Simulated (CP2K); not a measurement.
Crystal: IrRu.

```
Ir Ru
1.0
     2.72491    0.00000    0.00000
    -1.36246    2.35984    0.00000
     0.00000    0.00000    4.33070
Ir Ru
1 1
Direct
  0.00000 0.00000 0.50000
  0.66667 0.33333 0.00000
```

The cell comes from a database or a generator and needn't be the stable form of this composition.

- Program: CP2K 2026.2
- Task: single point
- Functional: PBE
- Potentials or basis: POTENTIAL_UZH Ir GTH-PBE-q17, Ru GTH-PBE-q16; TZVP-MOLOPT-PBE-GTH basis
- Density cutoff: 6123 eV
- k mesh: 11 × 11 × 6
- Occupations: fermi-dirac, width 0.05 eV
- Spin: no spin polarisation

On this cell: pressure 5.6 GPa; largest force under 0.003 eV/Å; band gap on the k mesh none (metal or under the smearing width).

The same run follows on a disturbed copy (atoms moved at random, drawn with an rms of 0.05 Å):

```
Ir Ru
1.0
     2.72491    0.00000    0.00000
    -1.36246    2.35984    0.00000
     0.00000    0.00000    4.33070
Ir Ru
1 1
Direct
  0.00214 0.99904 0.49284
  0.64630 0.31416 0.99428
```

What changes?

The energy (extrapolated to zero smearing) moves by +5.9 meV/atom; pressure 5.8 GPa; largest force 0.418 eV/Å; band gap on the k mesh none (metal or under the smearing width).

Forces on the atoms (eV/Å):
```
Ir  -0.259 -0.319  0.079
Ru   0.259  0.318 -0.080
```

Stress tensor (GPa, compression positive):
```
 6.51  0.53 -0.05
 0.53  5.38 -0.06
-0.05 -0.06  5.52
```

Caveats: the basis of atomic orbitals isn't converged, which shifts pressures, moduli and gaps.

Time and hardware: of two timed runs behind this (PBE single point; inputs of 2 atoms), the shorter took 2.1 min of wall time and the longer 2.9 min, on one thread of Arm Neoverse V2. Launch command: `OMP_NUM_THREADS=1 cp2k.psmp -i irru_scf.inp -o irru_scf.out`. The hosts were shared, so the times are rough.
